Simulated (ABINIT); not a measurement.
TaCo, 2 atoms in the cell. The structure is cubic, space group Pm-3m (No. 221). Conventional cell: a = 3.068 Å, b = 3.068 Å, c = 3.068 Å, α = 90.00°, β = 90.00°, γ = 90.00°. Around Ta (site symmetry m-3m) lie 8 Co at 2.66 Å. Co (site symmetry m-3m) has 8 Ta at 2.66 Å as nearest neighbours. The cell comes from a database or a generator and needn't be the stable form of this composition.

```yaml
Program: ABINIT 10.8.3 (patched build)
Task: single point
Functional: PBEsol
Potentials_or_basis: PseudoDojo NC SR PBEsol v0.4.1 standard
Cutoff: 1143 eV
k_mesh: 7 × 7 × 7
Occupations: fermi-dirac, width 0.05 eV
Spin: collinear spin, ferromagnetic start
Starting_moments: "[0.0, 2.0] μB"
```

Potentials or basis: PseudoDojo NC SR PBEsol v0.4.1 standard.

Command:

```bash
$ mpirun --bind-to none -np 4 abinit run.abi > log 2>&1
```

Hardware: 4 MPI ranks on Arm Neoverse V1 (shared host).

Q: Estimate the wall time of this run.

A: Wall time 30 s on 4 MPI ranks on Arm Neoverse V1 (shared host), peak memory 0.32 GiB a rank. Counts: scf iterations 17, mpi ranks 4, k points 20, bands 20, plane waves 2552.
